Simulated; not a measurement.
# Rb2NaScBr6: a trial structure relaxed, part 4 of 4

Aim: relax Rb2NaScBr6 from this start, structure listed in a database for this formula (Fm-3m, No. 225), and see where it ends.

DFT PBEsol, scalar-relativistic, plane waves, PAW. Earlier steps stand in the parts before.

### 5 Relaxation repeated from the new cell

Contents of input.yaml:

```yaml
crystal:
  lattice:
    - [0.0, 5.4523691851, 5.4523691851]
    - [5.4523691851, 0.0, 5.4523691851]
    - [5.4523691851, 5.4523691851, 0.0]
  atoms:
    - { symbol: Rb, position: [0.75, 0.75, 0.75] }
    - { symbol: Rb, position: [0.25, 0.25, 0.25] }
    - { symbol: Na, position: [0.5, 0.5, 0.5] }
    - { symbol: Sc, position: [0.0, 0.0, 0.0] }
    - { symbol: Br, position: [0.7601059158, 0.2398940842, 0.2398940842] }
    - { symbol: Br, position: [0.2398940842, 0.2398940842, 0.7601059158] }
    - { symbol: Br, position: [0.2398940842, 0.7601059158, 0.7601059158] }
    - { symbol: Br, position: [0.2398940842, 0.7601059158, 0.2398940842] }
    - { symbol: Br, position: [0.7601059158, 0.2398940842, 0.7601059158] }
    - { symbol: Br, position: [0.7601059158, 0.7601059158, 0.2398940842] }
basis:
  ecutwfc: 420
kpoints:
  mp_grid: { grid: [4, 4, 4] }
hamiltonian:
  xc: pbesol
scf:
  occupations: { method: gaussian, width: 0.02 }
output:
  forces: true
  stress: true
  eigenvalues: true
relax:
  adjacent_minimum: "off"
  f_tol: 0.01
  max_steps: 80
  cell: { stress_tol: 0.05 }
```

Run with:

```
> dft run input.yaml --threads 1 --pin off --max-ram 2560MiB --backend cpu --events-out ev --progress --plain --runs-dir out
```

Output:

```text
Warning: RAYON_NUM_THREADS=1 ignored (pool sized by the plan → 1); use --threads N
Engine: dft, aarch64-unknown-linux-gnu
Pseudopotentials: kind: paw
Pseudopotential: Rb, paw, valence charge 9, recommended cutoff 420 eV (normal), Rb.paw
Pseudopotential: Na, paw, valence charge 9, recommended cutoff 420 eV (normal), Na.paw
Pseudopotential: Sc, paw, valence charge 11, recommended cutoff 420 eV (normal), Sc.paw
Pseudopotential: Br, paw, valence charge 7, recommended cutoff 420 eV (normal), Br.paw
Functional definition: PBEsol
  exchange = pbesol_x
  correlation = pbesol_c
Crystal: 10 atoms, lattice volume = 324.180 Å³
Basis set: ecut = 420 eV, 6375 PW (Γ), exchange–correlation on 108×108×108 points (8 copies of the dense FFT grid, shifted against one another)
Bands: 50, of which v1, the nominal top of the filled ones, is band 40 counted from 1 (39 counted from 0)
Symmetry: 48 space group operations
Space group: Fm-3m (ITA 225), of the structure as read, at distance tolerance 6.9e-5 Å
k-points: 8 of 64
Non-local potential: Rb, projectors of the file, l = 0: 3, l = 1: 2, l = 2: 2
Non-local potential: Na, projectors of the file, l = 0: 3, l = 1: 2, l = 2: 1
Non-local potential: Sc, projectors of the file, l = 0: 3, l = 1: 2, l = 2: 3, l = 3: 1
Non-local potential: Br, projectors of the file, l = 0: 2, l = 1: 2, l = 2: 2
PAW form: soft (Blöchl's): semilocal exchange-correlation on the pseudo side does not see the compensation charge
PAW frozen core: Rb, regenerated for the run's functional, and the local potential with it (the file was generated under x = pbe(κ = 0.804, μ = 0.2195149727645171), c = pbe(β = 0.06672455060314922))
PAW frozen core: Na, regenerated for the run's functional, and the local potential with it (the file was generated under x = pbe(κ = 0.804, μ = 0.2195149727645171), c = pbe(β = 0.06672455060314922))
PAW frozen core: Sc, regenerated for the run's functional, and the local potential with it (the file was generated under x = pbe(κ = 0.804, μ = 0.2195149727645171), c = pbe(β = 0.06672455060314922))
PAW frozen core: Br, regenerated for the run's functional, and the local potential with it (the file was generated under x = pbe(κ = 0.804, μ = 0.2195149727645171), c = pbe(β = 0.06672455060314922))
PAW one-centre angular grid: Rb, 110 points (default); XC on 64 Gauss nodes
PAW one-centre angular grid: Na, 110 points (default); XC on 64 Gauss nodes
PAW one-centre angular grid: Sc, 590 points (default); XC on 64 Gauss nodes
PAW one-centre angular grid: Br, 110 points (default); XC on 64 Gauss nodes
Initial density: superposition of atomic densities (neutral atoms: chi_scale 0, normalization atom), corrected by the library's trained network
Initial wavefunctions: pseudopotential atomic-orbital guess
Functional: x = pbesol(κ = 0.804, μ = 0.12345679012345678), c = pbesol(β = 0.046)
SCF iter   1: F=—  HF=-26457.306799 eV  |F-HF|=—  |Δ(HF+E_count)|=         —  Δρ=1.92e-3  dr2=1.38e-2  ethr=1.77e-3  ⟨swp⟩=10.5  Hψ=2104  notcnv=0  defer=1
preconditioner: auto → Resta (q_TF=auto, 2.161 Å⁻¹)  ε∞=3.3  [insulator: Δε(μ)=3.118 eV  Ē_g=10.476 eV  σ=0.020 eV  W_gap=1.00  n_scr=58 (ndim 8)  ℏωp=16.0 eV  f_vac=0.033  D(μ)=0.00/eV (n_scr^D=0)  ε∞_Penn≈3.3]
SCF iter   2: F=—  HF=-26457.306468 eV  |F-HF|=—  |Δ(HF+E_count)|=   3.31e-4  Δρ=9.61e-4  dr2=3.80e-3  ethr=1.72e-5  ⟨swp⟩=2.2  Hψ=827  notcnv=0  defer=39
SCF iter   3: F=—  HF=-26457.306538 eV  |F-HF|=—  |Δ(HF+E_count)|=   6.93e-5  Δρ=2.54e-4  dr2=3.23e-4  ethr=4.75e-6  ⟨swp⟩=2.0  Hψ=615  notcnv=0  defer=39
SCF iter   4: F=—  HF=-26457.306565 eV  |F-HF|=—  |Δ(HF+E_count)|=   2.75e-5  Δρ=1.25e-4  dr2=8.92e-5  ethr=4.04e-7  ⟨swp⟩=2.0  Hψ=701  notcnv=0  defer=39
SCF iter   5: F=—  HF=-26457.306460 eV  |F-HF|=—  |Δ(HF+E_count)|=   1.05e-4  Δρ=3.08e-5  dr2=4.94e-6  ethr=1.12e-7  ⟨swp⟩=2.0  Hψ=584  notcnv=0  defer=39
SCF iter   6: F=—  HF=-26457.306465 eV  |F-HF|=—  |Δ(HF+E_count)|=   5.23e-6  Δρ=9.78e-6  dr2=4.61e-7  ethr=6.18e-9  ⟨swp⟩=2.0  Hψ=625  notcnv=0  defer=39
SCF iter   7: F=-26457.306466 eV  HF=-26457.306466 eV  |F-HF|=6.68e-9  |Δ(HF+E_count)|=   5.65e-7  Δρ=2.47e-6  dr2=3.78e-8  ethr=1.25e-10  ⟨swp⟩=13.8  Hψ=1979  notcnv=0
SCF 1 converged in 7 iterations: F = -26457.306466 eV  dr2 = 3.78e-8
relax step   1: F+E_penalty+E_count = -26457.30646562 eV  Δ(F+E_penalty+E_count) = +0.000e0 eV  max|allowed force component| = 3.183e-3 eV/Å  Δτ_max = 0.0000 Å  P = -0.013 GPa  Ω = 324.180 Å³  (7 SCF iters, dr2 threshold 1.00e-7 eV, accepted)
Initial density: handed on by an earlier stage of this run
Initial wavefunctions: pseudopotential atomic-orbital guess (no wavefunctions were taken with the density)
iter 1 solved again at ethr=2.62e-7 eV; its pass at ethr=3.10e-3 eV (dr2=2.10e-4 eV) is discarded
SCF iter   1: F=—  HF=-26457.306566 eV  |F-HF|=—  |Δ(HF+E_count)|=         —  Δρ=2.63e-6  dr2=4.00e-8  ethr=2.62e-7  ⟨swp⟩=4.9  Hψ=3331  notcnv=0
eigensolver tolerance schedule: the retry pair's looser diagonalisation over-reported the residual by 5246.23 of it (diagonalisation noise at 0.80 of the residual, at the tolerance the schedule requests for it); recorded, not acted on — ethr = c·dr2/N_el stays at c = 1.0e-1
preconditioner: auto → Resta (q_TF=auto, 2.161 Å⁻¹)  ε∞=3.3  [insulator: Δε(μ)=3.139 eV  Ē_g=10.481 eV  σ=0.020 eV  W_gap=1.00  n_scr=58 (ndim 8)  ℏωp=16.0 eV  f_vac=0.029  D(μ)=0.00/eV (n_scr^D=0)  ε∞_Penn≈3.3]
SCF iter   2: F=—  HF=-26457.306466 eV  |F-HF|=—  |Δ(HF+E_count)|=   1.01e-4  Δρ=1.45e-6  dr2=1.76e-8  ethr=5.00e-11  ⟨swp⟩=3.8  Hψ=1008  notcnv=0
SCF iter   3: F=—  HF=-26457.306466 eV  |F-HF|=—  |Δ(HF+E_count)|=   8.52e-9  Δρ=9.11e-7  dr2=8.26e-9  ethr=2.21e-11  ⟨swp⟩=2.0  Hψ=543  notcnv=0
SCF iter   4: F=—  HF=-26457.306466 eV  |F-HF|=—  |Δ(HF+E_count)|=  7.79e-10  Δρ=4.56e-7  dr2=1.03e-9  ethr=1.03e-11  ⟨swp⟩=2.0  Hψ=658  notcnv=0
SCF iter   5: F=—  HF=-26457.306466 eV  |F-HF|=—  |Δ(HF+E_count)|=  2.69e-10  Δρ=2.07e-7  dr2=3.46e-10  ethr=1.28e-12  ⟨swp⟩=2.0  Hψ=677  notcnv=0
SCF iter   6: F=-26457.306466 eV  HF=-26457.306466 eV  |F-HF|=2.91e-11  |Δ(HF+E_count)|=  2.18e-11  Δρ=7.04e-8  dr2=3.39e-11  ethr=1.00e-12  ⟨swp⟩=5.6  Hψ=1500  notcnv=0
SCF 2 converged in 6 iterations: F = -26457.306466 eV  dr2 = 3.39e-11
relax step   2: F+E_penalty+E_count = -26457.30646563 eV  Δ(F+E_penalty+E_count) = -1.217e-8 eV  max|allowed force component| = 3.156e-3 eV/Å  Δτ_max = 0.0000 Å  P = -0.013 GPa  Ω = 324.180 Å³  stress off target by 1.32e-2 GPa  SCF on the basis re-selected at this cell (its energy is not comparable with the rows above)  (6 SCF iters)
basis re-selected at this cell: Δ(F+E_penalty+E_count) = -1.217e-8 eV, ΔP = -0.000 GPa vs the last step (what re-selecting the basis moved, of the pressure what is left beyond the Pulay correction that the steps carried, after the strain that the cell walked since its last selection, with what the two solves' SCF thresholds leave and, on support functions, any second-order correction that the steps lacked; it is no measure of the basis error at this ecutwfc). This SCF's stress stands 1.32e-2 GPa from its target on what of the cell is left free (relax.cell.stress_tol is 5.00e-2 GPa) and its largest allowed force component is 3.16e-3 eV/Å (relax.f_tol is 1.00e-2 eV/Å): within both
SCF converged after 6 iterations
Free energy (F): -26457.306466 eV
Harris-Foulkes:  -26457.306466 eV  (|F-HF|=2.91e-11)
Internal energy: -26457.306466 eV  (E = F + TS)
E sigma→0 (E₀):  -26457.306466 eV
Fermi energy:    3.955299 eV
--- Per-component energies (eV) ---
  E_band       = -719.372626
  E_kinetic    = 1571.158581
  E_local      = -5179.202412  (includes V_loc(G=0)·N_el)
  E_nonlocal   = 969.393538
  E_hartree    = 1648.495966
  E_xc         = -1973.538370
  E_vxc        = -1078.874376  (∫ρ·V_xc dr)
  E_paw        = -19539.494648  (= ΣΔE_a)
  E_vpaw       = -298.839939  (= ΣTr[D̂ρ^β])
  E_aug_tail   = 0.000026  (compensation charges beyond the density's cutoff)
  E_ewald      = -3955.103830
  E_core_change = 0.984682  (= ΣΔE_core)
  E_smearing   = -0.000000  (= −TS)
  E_closure    = 0.000000  (closes the sum)
  Σ components = -26457.306466   (vs F -26457.306466, Δ=0.00e0)
--- Forces (eV/Å), atoms counted from 1 ---
  atom   1  Rb     0.00000000    -0.00000000     0.00000000
  atom   2  Rb     0.00000000     0.00000000     0.00000000
  atom   3  Na     0.00000000    -0.00000000    -0.00000000
  atom   4  Sc     0.00000000    -0.00000000     0.00000000
  atom   5  Br     0.00315620    -0.00000000    -0.00000000
  atom   6  Br    -0.00000000    -0.00000000     0.00315620
  atom   7  Br    -0.00315620     0.00000000     0.00000000
  atom   8  Br     0.00000000     0.00315620     0.00000000
  atom   9  Br    -0.00000000    -0.00315620     0.00000000
  atom  10  Br    -0.00000000     0.00000000    -0.00315620
  max |Σ_I F_I| component: 1.26e-17 eV/Å
--- Stress (GPa, compression-positive) ---
       -0.013235      -0.000000      -0.000000
       -0.000000      -0.013235      -0.000000
        0.000000       0.000000      -0.013235
  P = ⅓ Tr σ = -0.0132 GPa (-0.132 kbar)
--- Band table (eV; the first three rows and the last of 8) ---
  k-point 0: bands = ["-47.3724", "-46.1702", "-24.8812", "-24.8812", "-24.8812", "-22.7332", "-22.7317", "-19.4679", "-19.4679", "-19.4679", "-11.1183", "-10.6561", "-10.6561", "-10.6561", "-10.5749", "-10.5749", "-6.8453", "-6.8453", "-6.8453", "-6.8191", "-6.8191", "-6.8191", "-1.1799", "0.0533", "0.0533", "0.0533", "0.2173", "0.2173", "0.2173", "0.7184", "0.7184", "1.6476", "1.6476", "1.6476", "2.0570", "2.0570", "2.0570", "2.3857", "2.3857", "2.3857", "5.5283", "5.5283", "5.5283", "6.5705", "7.3278", "7.3278", "7.9420", "8.2408", "8.3040", "8.3040"]
  k-point 1: bands = ["-47.3724", "-46.1702", "-24.8812", "-24.8812", "-24.8812", "-22.7330", "-22.7319", "-19.4679", "-19.4679", "-19.4679", "-11.0736", "-10.7167", "-10.6458", "-10.6458", "-10.5880", "-10.5880", "-6.8371", "-6.8371", "-6.8251", "-6.8184", "-6.8184", "-6.8082", "-0.9750", "-0.0856", "0.1522", "0.1522", "0.2467", "0.3280", "0.3280", "0.6975", "0.6975", "1.4451", "1.4451", "1.5511", "1.7335", "2.0092", "2.0092", "2.1963", "2.1963", "2.2749", "5.5739", "5.6296", "5.6296", "7.1685", "7.1685", "7.1839", "8.2963", "8.6171", "8.6907", "8.6907"]
  k-point 2: bands = ["-47.3724", "-46.1702", "-24.8812", "-24.8812", "-24.8812", "-22.7324", "-22.7324", "-19.4680", "-19.4679", "-19.4679", "-11.0059", "-10.8001", "-10.6239", "-10.6239", "-10.6127", "-10.6127", "-6.8242", "-6.8242", "-6.8224", "-6.8224", "-6.8016", "-6.8006", "-0.6678", "-0.2937", "0.2752", "0.2752", "0.3929", "0.5489", "0.5489", "0.6006", "0.6006", "0.9479", "1.1888", "1.1888", "1.8855", "1.9838", "1.9838", "1.9989", "1.9989", "2.0983", "5.6012", "5.7122", "5.7122", "7.0719", "7.0719", "8.1991", "8.2353", "9.0772", "9.4411", "9.4411"]
  k-point 7: bands = ["-47.3724", "-46.1702", "-24.8812", "-24.8812", "-24.8812", "-22.7324", "-22.7324", "-19.4679", "-19.4679", "-19.4679", "-10.9792", "-10.7790", "-10.6682", "-10.6682", "-10.6033", "-10.5948", "-6.8151", "-6.8151", "-6.8096", "-6.8089", "-6.8076", "-6.8067", "-0.4657", "-0.2555", "0.2748", "0.2748", "0.3950", "0.3950", "0.4705", "0.5859", "0.7592", "1.2403", "1.2403", "1.4849", "1.5693", "1.5785", "1.5785", "1.7040", "2.0711", "2.0711", "5.7060", "5.7060", "5.8884", "6.6205", "7.1304", "9.0758", "9.0758", "9.2439", "9.3506", "10.0300"]
--- Relaxed structure (1 steps of the walk, 1 accepted, 1 SCFs on fresh bases) ---
  F+E_penalty+E_count = -26457.30646563 eV   max|allowed force component| = 3.156e-3 eV/Å   (the final SCF, on the basis selected at the relaxed cell)
  cell:  # Å, volume = 324.1797 Å³
    - [0.0, 5.4523691851, 5.4523691851]
    - [5.4523691851, 0.0, 5.4523691851]
    - [5.4523691851, 5.4523691851, 0.0]
  atoms:
    - { symbol: Rb, position: [0.75, 0.75, 0.75] }
    - { symbol: Rb, position: [0.25, 0.25, 0.25] }
    - { symbol: Na, position: [0.5, 0.5, 0.5] }
    - { symbol: Sc, position: [0.0, 0.0, 0.0] }
    - { symbol: Br, position: [0.7601059158, 0.23989408420000002, 0.23989408420000002] }
    - { symbol: Br, position: [0.2398940842, 0.2398940842, 0.7601059158] }
    - { symbol: Br, position: [0.23989408420000002, 0.7601059158, 0.7601059158000001] }
    - { symbol: Br, position: [0.23989408420000002, 0.7601059158, 0.23989408420000002] }
    - { symbol: Br, position: [0.7601059158, 0.23989408420000002, 0.7601059158000001] }
    - { symbol: Br, position: [0.7601059158, 0.7601059158, 0.23989408420000002] }
```

Wall time 23 s (1 thread of Arm Neoverse V2, shared host); peak memory 0.58 GiB.

Relaxation path:

| step | energy from step 1 (eV/cell) | largest force component (eV/Å) | pressure (GPa) | volume (Å³) |
| --- | --- | --- | --- | --- |
| 1 | 0.0000 | 0.0032 | -0.01 | 324.18 |
| 2 | 0.0000 | 0.0032 | -0.01 | 324.18 |

Step 1 is the start. Step 2 repeats the geometry before it on a plane-wave basis chosen anew for that cell, so its energy need not be comparable with the rows above.

Lengths and angles in the start's conventional setting:

|  | before | after | change |
| --- | --- | --- | --- |
| a (Å) | 10.905 | 10.905 | 0.0 % |
| b (Å) | 10.905 | 10.905 | 0.0 % |
| c (Å) | 10.905 | 10.905 | 0.0 % |
| volume (Å³/atom) | 32.42 | 32.42 | 0.0 % |
| shortest distance (Å) | 2.616 | 2.616 | 0.0 % |
| space group (0.01 Å) | Fm-3m | Fm-3m | same |

The run keeps the 48 symmetry operations of the start, so it could not have lowered the symmetry.

### 6 Results

This closing draws on all 4 parts. Changes of volume or cell count from the first structure of part 1.

Formation energies count from the elements, computed with the same settings in runs not shown here.

```
                          quantity                                                                         value
               cell (conventional)  a = 10.905 Å, b = 10.905 Å, c = 10.905 Å, α = 90.00°, β = 90.00°, γ = 90.00°
                       space group                                                               Fm-3m (No. 225)
                            volume                                                                 32.42 Å³/atom
                   gap on the mesh                                                                       3.14 eV
formation energy from the elements                                                                -1.725 eV/atom
```

What this shows: The space group stayed Fm-3m, and from the first guess the volume went from 34.71 to 32.42 Å³/atom. With -1.72 eV/atom it lies under the elements, which doesn't yet make it stable against other compounds of them.

These are semilocal Kohn-Sham gaps, which aren't the measured quantity. Such gaps usually fall short of the measured ones.
